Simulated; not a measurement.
# Ga2O3: levels of theory, part 2 of 4

Aim: for Ga2O3, compare levels of theory.

DFT LDA, scalar-relativistic, plane waves, PAW, and further levels as typed in the inputs. Earlier steps stand in the parts before.

### 3 Relaxing cell and atoms: PBE

input.yaml

```yaml
crystal:
  lattice:
    - [6.107, -1.51855, 0.0]
    - [6.107, 1.51855, 0.0]
    - [-1.3859888959, 0.0, 5.630008738]
  atoms:
    - { symbol: Ga, position: [0.0905, 0.0905, 0.7946] }
    - { symbol: Ga, position: [0.9095, 0.9095, 0.2054] }
    - { symbol: Ga, position: [0.65866, 0.65866, 0.31402] }
    - { symbol: Ga, position: [0.34134, 0.34134, 0.68598] }
    - { symbol: O, position: [0.1645, 0.1645, 0.1098] }
    - { symbol: O, position: [0.8355, 0.8355, 0.8902] }
    - { symbol: O, position: [0.1733, 0.1733, 0.5632] }
    - { symbol: O, position: [0.8267, 0.8267, 0.4368] }
    - { symbol: O, position: [0.4959, 0.4959, 0.2566] }
    - { symbol: O, position: [0.5041, 0.5041, 0.7434] }
scf:
  occupations: { method: fixed }
output:
  forces: true
  stress: true
  eigenvalues: true
kpoints:
  mp_grid: { grid: [6, 6, 5] }
hamiltonian:
  xc: pbe
relax:
  f_tol: 0.003
  max_steps: 80
  cell: { stress_tol: 0.03 }
```

Run with:

```bash
$ dft run input.yaml --threads 4 --pin off --max-ram 16384MiB --backend cpu --events-out ev --progress --plain --runs-dir out
```

What it wrote:

```text
Warning: RAYON_NUM_THREADS=4 ignored (pool sized by the plan → 4); use --threads N
basis.fft_grid_basis auto: the FFT boxes are laid along the combinations [[1, -1, 0], [0, 1, 0], [0, 0, 1]] of the cell's own vectors, 3.037, 6.293 and 5.798 Å long. The dense box has 24×45×40 points. Along the cell's own vectors, as sized, it would have 45×45×40, 1.88 times as many. Of the 4 symmetry operations that the crystal satisfies within crystal.symmetry.tolerance (time reversal apart; of a slab, those that keep its plane) the dense box along the cell's own vectors carries 4, and the one as laid loses 2 of those. basis.fft_grid_basis: typed keeps the cell's own vectors: state it where this run's energies or levels are differenced outside the engine with another run's, or held beside a run that keeps those vectors.
Engine: dft, x86_64-unknown-linux-gnu
Pseudopotentials: kind: paw
Pseudopotential: Ga, paw, valence charge 13, recommended cutoff 420 eV (normal), Ga.paw
Pseudopotential: O, paw, valence charge 6, recommended cutoff 420 eV (normal), O.paw
Functional definition: PBE
  parameter kappa = 0.804
  parameter beta = 0.06672455060314922
  exchange = pbe_x(kappa = kappa, mu = beta*pi^2/3)
  correlation = pbe_c(beta = beta)
Crystal: 10 atoms, lattice volume = 104.423 Å³
Basis set: ecut = 420 eV, 2037 PW (Γ), FFT grids on a1−a2, a2, a3, exchange–correlation on 48×90×80 points (8 copies of the dense FFT grid, shifted against one another)
Bands: 54, of which v1, the nominal top of the filled ones, is band 44 counted from 1 (43 counted from 0)
Symmetry: 4 space group operations
Space group: C2/m (ITA 12), of the structure as read, at distance tolerance 4.7e-5 Å
k-points: 55 of 180
Non-local potential: Ga, projectors of the file, l = 0: 2, l = 1: 2, l = 2: 3, l = 3: 1
Non-local potential: O, projectors of the file, l = 0: 2, l = 1: 2, l = 2: 1
PAW form: soft (Blöchl's): semilocal exchange-correlation on the pseudo side does not see the compensation charge
PAW one-centre angular grid: Ga, 590 points (default); XC on 64 Gauss nodes
PAW one-centre angular grid: O, 110 points (default); XC on 64 Gauss nodes
Initial density: superposition of atomic densities (neutral atoms: chi_scale 0, normalization atom), corrected by the library's trained network
Initial wavefunctions: pseudopotential atomic-orbital guess
Functional: x = pbe(κ = 0.804, μ = 0.2195149727645171), c = pbe(β = 0.06672455060314922)
SCF iter   1: F=—  HF=-18539.970445 eV  |F-HF|=—  |Δ(HF+E_count)|=         —  Δρ=1.11e-3  dr2=4.20e-4  ethr=1.77e-3  ⟨swp⟩=4.9  Hψ=9358  notcnv=0  defer=437
preconditioner: auto → Resta (q_TF=auto, 2.652 Å⁻¹)  ε∞=4.7  [insulator: Δε(μ)=2.455 eV  Ē_g=17.840 eV  n_scr=34 (ndim 8)  ℏωp=34.1 eV  f_vac=0.014  ε∞_Penn≈4.7]
SCF iter   2: F=—  HF=-18539.971447 eV  |F-HF|=—  |Δ(HF+E_count)|=   1.00e-3  Δρ=5.93e-4  dr2=1.36e-4  ethr=4.77e-7  ⟨swp⟩=2.9  Hψ=6379  notcnv=0  defer=440
SCF iter   3: F=—  HF=-18539.971891 eV  |F-HF|=—  |Δ(HF+E_count)|=   4.44e-4  Δρ=2.26e-4  dr2=3.69e-5  ethr=1.54e-7  ⟨swp⟩=2.0  Hψ=5266  notcnv=0  defer=439
SCF iter   4: F=—  HF=-18539.971987 eV  |F-HF|=—  |Δ(HF+E_count)|=   9.58e-5  Δρ=6.55e-5  dr2=3.88e-6  ethr=4.19e-8  ⟨swp⟩=2.0  Hψ=4849  notcnv=0  defer=257
SCF iter   5: F=—  HF=-18539.971990 eV  |F-HF|=—  |Δ(HF+E_count)|=   2.73e-6  Δρ=3.05e-5  dr2=9.20e-7  ethr=4.41e-9  ⟨swp⟩=2.0  Hψ=5097  notcnv=0  defer=260
SCF iter   6: F=—  HF=-18539.971990 eV  |F-HF|=—  |Δ(HF+E_count)|=   3.57e-7  Δρ=1.33e-5  dr2=1.55e-7  ethr=1.04e-9  ⟨swp⟩=2.0  Hψ=5030  notcnv=0  defer=260
SCF iter   7: F=-18539.971990 eV  HF=-18539.971990 eV  |F-HF|=6.91e-9  |Δ(HF+E_count)|=   6.31e-8  Δρ=3.93e-6  dr2=1.04e-8  ethr=1.14e-10  ⟨swp⟩=10.9  Hψ=14023  notcnv=0
SCF 1 converged in 7 iterations: F = -18539.971990 eV  dr2 = 1.04e-8
relax step   1: F+E_penalty+E_count = -18539.97198995 eV  Δ(F+E_penalty+E_count) = +0.000e0 eV  max|allowed force component| = 2.047e-1 eV/Å  Δτ_max = 0.0000 Å  P = +9.555 GPa  Ω = 104.423 Å³  (7 SCF iters, dr2 threshold 1.00e-7 eV, accepted)
Crystal: 10 atoms, lattice volume = 107.401 Å³
Basis set: ecut = 420 eV, 2085 PW (Γ), FFT grids on a1−a2, a2, a3, exchange–correlation on 48×90×80 points (8 copies of the dense FFT grid, shifted against one another)
Initial density: handed on by an earlier stage of this run
Initial wavefunctions: those handed on with the density
iter 1 solved again at ethr=2.33e-5 eV; its pass at ethr=3.10e-3 eV (dr2=2.05e-2 eV) is discarded
SCF iter   1: F=—  HF=-18540.078537 eV  |F-HF|=—  |Δ(HF+E_count)|=         —  Δρ=5.01e-3  dr2=1.98e-2  ethr=2.33e-5  ⟨swp⟩=1.8  Hψ=11221  notcnv=0  defer=437
preconditioner: auto → Resta (q_TF=auto, 2.639 Å⁻¹)  ε∞=4.7  [insulator: Δε(μ)=2.200 eV  Ē_g=17.570 eV  n_scr=34 (ndim 8)  ℏωp=33.6 eV  f_vac=0.021  ε∞_Penn≈4.7]
SCF iter   2: F=—  HF=-18540.073216 eV  |F-HF|=—  |Δ(HF+E_count)|=   5.32e-3  Δρ=1.58e-3  dr2=1.83e-3  ethr=2.25e-5  ⟨swp⟩=2.2  Hψ=5161  notcnv=0  defer=440
SCF iter   3: F=—  HF=-18540.073202 eV  |F-HF|=—  |Δ(HF+E_count)|=   1.39e-5  Δρ=7.80e-4  dr2=5.80e-4  ethr=2.08e-6  ⟨swp⟩=1.1  Hψ=2752  notcnv=0  defer=438
SCF iter   4: F=—  HF=-18540.073408 eV  |F-HF|=—  |Δ(HF+E_count)|=   2.06e-4  Δρ=2.13e-4  dr2=3.62e-5  ethr=6.60e-7  ⟨swp⟩=2.0  Hψ=4842  notcnv=0  defer=440
SCF iter   5: F=—  HF=-18540.073423 eV  |F-HF|=—  |Δ(HF+E_count)|=   1.45e-5  Δρ=1.41e-4  dr2=1.64e-5  ethr=4.11e-8  ⟨swp⟩=2.0  Hψ=5163  notcnv=0  defer=440
SCF iter   6: F=-18540.073422 eV  HF=-18540.073422 eV  |F-HF|=3.14e-7  |Δ(HF+E_count)|=   8.00e-7  Δρ=1.92e-5  dr2=3.20e-7  ethr=1.14e-9  ⟨swp⟩=8.7  Hψ=17038  notcnv=0
SCF 2 converged in 6 iterations: F = -18540.073422 eV  dr2 = 3.20e-7
relax step   2: F+E_penalty+E_count = -18540.07342226 eV  Δ(F+E_penalty+E_count) = -1.014e-1 eV  max|allowed force component| = 1.308e-1 eV/Å  Δτ_max = 0.0152 Å  P = +3.720 GPa  Ω = 107.401 Å³  energy of the carried Pulay correction = -1.418e-2 eV  (6 SCF iters, dr2 threshold 1.00e-6 eV, accepted)
Crystal: 10 atoms, lattice volume = 109.261 Å³
Basis set: ecut = 420 eV, 2133 PW (Γ), FFT grids on a1−a2, a2, a3, exchange–correlation on 48×90×80 points (8 copies of the dense FFT grid, shifted against one another)
iter 1 solved again at ethr=9.62e-6 eV; its pass at ethr=3.10e-3 eV (dr2=8.46e-3 eV) is discarded
SCF iter   1: F=—  HF=-18540.090553 eV  |F-HF|=—  |Δ(HF+E_count)|=         —  Δρ=3.22e-3  dr2=8.39e-3  ethr=9.62e-6  ⟨swp⟩=1.9  Hψ=11660  notcnv=0  defer=432
preconditioner: auto → Resta (q_TF=auto, 2.632 Å⁻¹)  ε∞=4.7  [insulator: Δε(μ)=2.043 eV  Ē_g=17.438 eV  n_scr=34 (ndim 8)  ℏωp=33.3 eV  f_vac=0.022  ε∞_Penn≈4.7]
SCF iter   2: F=—  HF=-18540.088244 eV  |F-HF|=—  |Δ(HF+E_count)|=   2.31e-3  Δρ=9.19e-4  dr2=6.68e-4  ethr=9.54e-6  ⟨swp⟩=2.2  Hψ=5202  notcnv=0  defer=440
SCF iter   3: F=—  HF=-18540.088380 eV  |F-HF|=—  |Δ(HF+E_count)|=   1.36e-4  Δρ=4.74e-4  dr2=2.28e-4  ethr=7.59e-7  ⟨swp⟩=1.0  Hψ=2738  notcnv=0  defer=316
SCF iter   4: F=—  HF=-18540.088416 eV  |F-HF|=—  |Δ(HF+E_count)|=   3.60e-5  Δρ=1.03e-4  dr2=9.00e-6  ethr=2.59e-7  ⟨swp⟩=2.0  Hψ=4766  notcnv=0  defer=440
SCF iter   5: F=—  HF=-18540.088424 eV  |F-HF|=—  |Δ(HF+E_count)|=   7.91e-6  Δρ=8.54e-5  dr2=6.11e-6  ethr=1.14e-9  ⟨swp⟩=11.1  Hψ=17630  notcnv=0
SCF iter   6: F=-18540.088422 eV  HF=-18540.088422 eV  |F-HF|=1.23e-7  |Δ(HF+E_count)|=   1.41e-6  Δρ=1.36e-5  dr2=1.55e-7  ethr=1.14e-9  ⟨swp⟩=4.0  Hψ=14109  notcnv=0
SCF 3 converged in 6 iterations: F = -18540.088422 eV  dr2 = 1.55e-7
relax step   3: F+E_penalty+E_count = -18540.08842228 eV  Δ(F+E_penalty+E_count) = -1.500e-2 eV  max|allowed force component| = 2.241e-2 eV/Å  Δτ_max = 0.0056 Å  P = +0.246 GPa  Ω = 109.261 Å³  energy of the carried Pulay correction = -2.285e-2 eV  (6 SCF iters, dr2 threshold 1.00e-6 eV, accepted)
[... 10 lines left out ...]
relax step   4: F+E_penalty+E_count = -18540.08825523 eV  Δ(F+E_penalty+E_count) = +1.671e-4 eV  max|allowed force component| = 1.164e-2 eV/Å  Δτ_max = 0.0046 Å  P = -0.015 GPa  Ω = 109.378 Å³  energy of the carried Pulay correction = -2.339e-2 eV  (6 SCF iters, dr2 threshold 3.05e-7 eV, accepted)
[... 10 lines left out ...]
relax step   5: F+E_penalty+E_count = -18540.08843871 eV  Δ(F+E_penalty+E_count) = -1.835e-4 eV  max|allowed force component| = 1.677e-2 eV/Å  Δτ_max = 0.0024 Å  P = -0.003 GPa  Ω = 109.346 Å³  energy of the carried Pulay correction = -2.324e-2 eV  (6 SCF iters, dr2 threshold 1.74e-8 eV, accepted)
[... 9 lines left out ...]
relax step   6: F+E_penalty+E_count = -18540.08843117 eV  Δ(F+E_penalty+E_count) = +7.543e-6 eV  max|allowed force component| = 2.166e-3 eV/Å  Δτ_max = 0.0013 Å  P = +0.001 GPa  Ω = 109.351 Å³  energy of the carried Pulay correction = -2.326e-2 eV  (6 SCF iters, dr2 threshold 1.76e-8 eV, accepted)
[... 13 lines left out ...]
relax step   7: F+E_penalty+E_count = -18540.11777044 eV  Δ(F+E_penalty+E_count) = -2.934e-2 eV  max|allowed force component| = 3.297e-3 eV/Å  Δτ_max = 0.0000 Å  P = +0.423 GPa  Ω = 109.351 Å³  stress off target by 4.65e-1 GPa  SCF on the basis re-selected at this cell (its energy is not comparable with the rows above)  (9 SCF iters)
[... 11 lines left out ...]
relax step   8: F+E_penalty+E_count = -18540.11688343 eV  Δ(F+E_penalty+E_count) = +8.870e-4 eV  max|allowed force component| = 2.206e-3 eV/Å  Δτ_max = 0.0030 Å  P = +0.022 GPa  Ω = 109.626 Å³  energy of the carried Pulay correction = -1.283e-3 eV  (5 SCF iters, dr2 threshold 5.40e-7 eV, accepted)
[... 9 lines left out ...]
relax step   9: F+E_penalty+E_count = -18540.11680033 eV  Δ(F+E_penalty+E_count) = +8.309e-5 eV  max|allowed force component| = 1.064e-3 eV/Å  Δτ_max = 0.0006 Å  P = -0.000 GPa  Ω = 109.644 Å³  energy of the carried Pulay correction = -1.369e-3 eV  (5 SCF iters, dr2 threshold 3.21e-9 eV, accepted)
iter 1 solved again at ethr=5.40e-8 eV; its pass at ethr=3.10e-3 eV (dr2=4.75e-5 eV) is discarded
SCF iter   1: F=—  HF=-18540.117733 eV  |F-HF|=—  |Δ(HF+E_count)|=         —  Δρ=1.53e-4  dr2=6.43e-7  ethr=5.40e-8  ⟨swp⟩=3.1  Hψ=17067  notcnv=0  defer=440
preconditioner: auto → Resta (q_TF=auto, 2.630 Å⁻¹)  ε∞=4.6  [insulator: Δε(μ)=2.032 eV  Ē_g=17.439 eV  n_scr=34 (ndim 8)  ℏωp=33.3 eV  f_vac=0.020  ε∞_Penn≈4.6]
SCF iter   2: F=—  HF=-18540.118090 eV  |F-HF|=—  |Δ(HF+E_count)|=   3.57e-4  Δρ=7.73e-5  dr2=1.71e-7  ethr=7.31e-10  ⟨swp⟩=2.0  Hψ=5129  notcnv=0  defer=320
SCF iter   3: F=—  HF=-18540.118167 eV  |F-HF|=—  |Δ(HF+E_count)|=   7.68e-5  Δρ=1.11e-5  dr2=1.53e-8  ethr=1.94e-10  ⟨swp⟩=3.0  Hψ=5356  notcnv=0  defer=320
SCF iter   4: F=—  HF=-18540.118168 eV  |F-HF|=—  |Δ(HF+E_count)|=   1.34e-6  Δρ=8.31e-7  dr2=2.14e-10  ethr=1.74e-11  ⟨swp⟩=2.0  Hψ=4957  notcnv=0  defer=320
SCF iter   5: F=-18540.118168 eV  HF=-18540.118168 eV  |F-HF|=1.03e-9  |Δ(HF+E_count)|=   1.79e-9  Δρ=3.85e-7  dr2=3.36e-11  ethr=1.00e-12  ⟨swp⟩=10.8  Hψ=14627  notcnv=0
SCF 10 converged in 5 iterations: F = -18540.118168 eV  dr2 = 3.36e-11
relax step  10: F+E_penalty+E_count = -18540.11816826 eV  Δ(F+E_penalty+E_count) = -1.368e-3 eV  max|allowed force component| = 1.042e-3 eV/Å  Δτ_max = 0.0000 Å  P = +0.008 GPa  Ω = 109.644 Å³  stress off target by 1.72e-2 GPa  SCF on the basis re-selected at this cell (its energy is not comparable with the rows above)  (5 SCF iters)
basis re-selected at this cell: Δ(F+E_penalty+E_count) = -1.368e-3 eV, ΔP = +0.009 GPa vs the last step (what re-selecting the basis moved, of the pressure what is left beyond the Pulay correction that the steps carried, after the strain that the cell walked since its last selection, with what the two solves' SCF thresholds leave and, on support functions, any second-order correction that the steps lacked; it is no measure of the basis error at this ecutwfc). This SCF's stress stands 1.72e-2 GPa from its target on what of the cell is left free (relax.cell.stress_tol is 3.00e-2 GPa) and its largest allowed force component is 1.04e-3 eV/Å (relax.f_tol is 3.00e-3 eV/Å): within both
SCF converged after 5 iterations
Free energy (F): -18540.118168 eV
Harris-Foulkes:  -18540.118168 eV  (|F-HF|=1.03e-9)
Internal energy: -18540.118168 eV  (E = F + TS)
E sigma→0 (E₀):  -18540.118168 eV
Fermi energy:    7.537505 eV
--- Per-component energies (eV) ---
  E_band       = -146.369994
  E_kinetic    = 1514.175853
  E_local      = -9271.452579  (includes V_loc(G=0)·N_el)
  E_nonlocal   = 2020.199079
  E_hartree    = 4150.896225
  E_xc         = -710.594343
  E_vxc        = -787.661841  (∫ρ·V_xc dr)
  E_paw        = -8942.045884  (= ΣΔE_a)
  E_vpaw       = -1923.437118  (= ΣTr[D̂ρ^β])
  E_aug_tail   = 0.014302  (compensation charges beyond the density's cutoff)
  E_ewald      = -7301.310821
  E_smearing   = -0.000000  (= −TS)
  E_closure    = 0.000000  (closes the sum)
  Σ components = -18540.118168   (vs F -18540.118168, Δ=0.00e0)
--- Forces (eV/Å), atoms counted from 1 ---
  atom   1  Ga    -0.00005828     0.00000000     0.00007681
  atom   2  Ga     0.00005828    -0.00000000    -0.00007681
  atom   3  Ga     0.00016588     0.00000000     0.00029546
  atom   4  Ga    -0.00016588    -0.00000000    -0.00029546
  atom   5  O      0.00005251    -0.00000000    -0.00104176
  atom   6  O     -0.00005251     0.00000000     0.00104176
  atom   7  O     -0.00040496     0.00000000     0.00068480
  atom   8  O      0.00040496    -0.00000000    -0.00068480
  atom   9  O     -0.00099926     0.00000000    -0.00031097
  atom  10  O      0.00099926    -0.00000000     0.00031097
  max |Σ_I F_I| component: 1.63e-19 eV/Å
--- Stress (GPa, compression-positive) ---
        0.016755       0.000000       0.002490
        0.000000       0.005245      -0.000000
        0.002489      -0.000000       0.002410
  P = ⅓ Tr σ = 0.0081 GPa (0.081 kbar)
--- Band table (eV; the first three rows and the last of 55) ---
  k-point 0: bands = ["-11.0495", "-10.0023", "-9.9731", "-9.8696", "-9.4256", "-9.4236", "-5.4237", "-5.3953", "-5.3906", "-5.3331", "-5.2430", "-5.2427", "-5.2276", "-5.2268", "-5.1677", "-5.0620", "-5.0499", "-5.0466", "-5.0283", "-5.0140", "-5.0071", "-4.9702", "-4.9586", "-4.8433", "-4.7154", "-4.6457", "0.7458", "1.7815", "2.8634", "3.5612", "4.1803", "4.9759", "5.1092", "5.4225", "5.6415", "5.6973", "5.9655", "6.0130", "6.5837", "6.8615", "6.9025", "7.0929", "7.2727", "7.5375", "9.5699", "12.9334", "13.8514", "14.0248", "15.1153", "15.9721", "16.5563", "16.7742", "18.5458", "19.5799"]
  k-point 1: bands = ["-10.9833", "-10.1228", "-9.9851", "-9.8088", "-9.4761", "-9.3899", "-5.4139", "-5.3966", "-5.3916", "-5.3319", "-5.2937", "-5.2424", "-5.2340", "-5.2148", "-5.1654", "-5.0642", "-5.0616", "-5.0574", "-5.0466", "-5.0185", "-5.0058", "-4.9573", "-4.9564", "-4.8180", "-4.7858", "-4.5266", "0.9124", "1.9754", "2.6791", "3.5806", "4.2567", "4.9835", "5.2492", "5.3147", "5.5870", "5.6079", "5.8426", "5.9766", "6.4164", "6.8336", "6.9131", "6.9408", "7.1931", "7.3046", "10.2430", "13.0900", "13.6518", "14.1470", "14.9419", "15.9939", "16.4453", "16.9950", "18.8653", "19.5573"]
  k-point 2: bands = ["-10.8291", "-10.3380", "-9.9965", "-9.7351", "-9.5087", "-9.3943", "-5.3979", "-5.3937", "-5.3917", "-5.3540", "-5.3227", "-5.2900", "-5.2174", "-5.1908", "-5.1675", "-5.0822", "-5.0794", "-5.0713", "-5.0503", "-5.0283", "-5.0042", "-4.9558", "-4.9282", "-4.8427", "-4.7834", "-4.4186", "1.3702", "2.0171", "2.6129", "3.4815", "4.3966", "4.9224", "5.0754", "5.3939", "5.5389", "5.6234", "5.7099", "6.0228", "6.1268", "6.2831", "6.9274", "6.9941", "7.0152", "7.2685", "11.4197", "12.5642", "13.7753", "14.3343", "15.0133", "15.3535", "17.0279", "17.1675", "18.9530", "18.9891"]
  k-point 54: bands = ["-10.6786", "-10.3378", "-10.1331", "-9.8022", "-9.5522", "-9.3388", "-5.4100", "-5.4030", "-5.3996", "-5.3742", "-5.3322", "-5.3130", "-5.2224", "-5.2130", "-5.1874", "-5.1665", "-5.0808", "-5.0798", "-5.0655", "-5.0554", "-5.0020", "-4.9790", "-4.9542", "-4.9010", "-4.4714", "-4.2526", "1.7436", "2.1430", "2.6756", "3.1339", "4.0816", "4.5357", "4.8614", "4.8928", "5.3119", "5.5193", "5.7735", "6.3362", "6.6202", "6.8556", "6.8988", "6.9214", "6.9868", "7.5323", "12.1528", "12.6861", "13.2236", "13.7467", "14.3054", "15.2322", "16.9649", "17.3548", "18.8422", "19.4641"]
--- Relaxed structure (8 steps of the walk, 8 accepted, 2 SCFs on fresh bases) ---
  F+E_penalty+E_count = -18540.11816826 eV   max|allowed force component| = 1.042e-3 eV/Å   (the final SCF, on the basis selected at the relaxed cell)
  cell:  # Å, volume = 109.6439 Å³
    - [6.226743877643021, -1.5418019899002977, 0.011182568137378696]
    - [6.226743877643021, 1.5418019899002977, 0.011182568137378682]
    - [-1.4028557255116774, -2.5928720476182425e-17, 5.7078571219164855]
  atoms:
    - { symbol: Ga, position: [0.08991678184272532, 0.08991678184272531, 0.7947154630725222] }
    - { symbol: Ga, position: [0.9100832181572746, 0.9100832181572746, 0.20528453692747756] }
    - { symbol: Ga, position: [0.6585013123272827, 0.6585013123272827, 0.3141549716907276] }
    - { symbol: Ga, position: [0.3414986876727174, 0.3414986876727174, 0.6858450283092722] }
    - { symbol: O, position: [0.1634961357112409, 0.1634961357112409, 0.10920716509570215] }
    - { symbol: O, position: [0.8365038642887591, 0.8365038642887591, 0.8907928349042976] }
    - { symbol: O, position: [0.17369829246573926, 0.17369829246573926, 0.5643405148564613] }
    - { symbol: O, position: [0.8263017075342609, 0.8263017075342609, 0.43565948514353864] }
    - { symbol: O, position: [0.49602366827133865, 0.49602366827133865, 0.2566975355243506] }
    - { symbol: O, position: [0.5039763317286613, 0.5039763317286613, 0.7433024644756491] }
```

It took 26 s on 4 threads of Intel Xeon 6975P-C (Granite Rapids), shared host; peak memory 0.68 GiB.

Step by step:

| step | E - E(step 1) (eV/cell) | largest force component (eV/Å) | pressure (GPa) | volume (Å³) |
| --- | --- | --- | --- | --- |
| 1 | 0.0000 | 0.2047 | 9.55 | 104.42 |
| 2 | -0.1014 | 0.1308 | 3.72 | 107.40 |
| 3 | -0.1164 | 0.0224 | 0.25 | 109.26 |
| 4 | -0.1163 | 0.0116 | -0.01 | 109.38 |
| 5 | -0.1164 | 0.0168 | 0.00 | 109.35 |
| 6 | -0.1164 | 0.0022 | 0.00 | 109.35 |
| 7 | -0.1458 | 0.0033 | 0.42 | 109.35 |
| 8 | -0.1449 | 0.0022 | 0.02 | 109.63 |
| 9 | -0.1448 | 0.0011 | 0.00 | 109.64 |
| 10 | -0.1462 | 0.0010 | 0.01 | 109.64 |

Step 1 is the start. Steps 7, 10 each repeat the geometry before them on a plane-wave basis chosen anew, so the energy can jump there without any move.

Lengths and angles in the start's conventional setting:

|  | before | after | change |
| --- | --- | --- | --- |
| a (Å) | 12.214 | 12.454 | +2.0 % |
| b (Å) | 3.037 | 3.084 | +1.5 % |
| c (Å) | 5.798 | 5.878 | +1.4 % |
| β (°) | 103.83 | 103.71 | -0.1 % |
| volume (Å³/atom) | 10.44 | 10.96 | +5.0 % |
| shortest distance (Å) | 1.832 | 1.858 | +1.4 % |
| space group (0.01 Å) | C2/m | C2/m | same |

Forces and stress were held to the start's 4 operations: a distortion of lower symmetry was not tested.

(Part 2 of 4 ends here.)
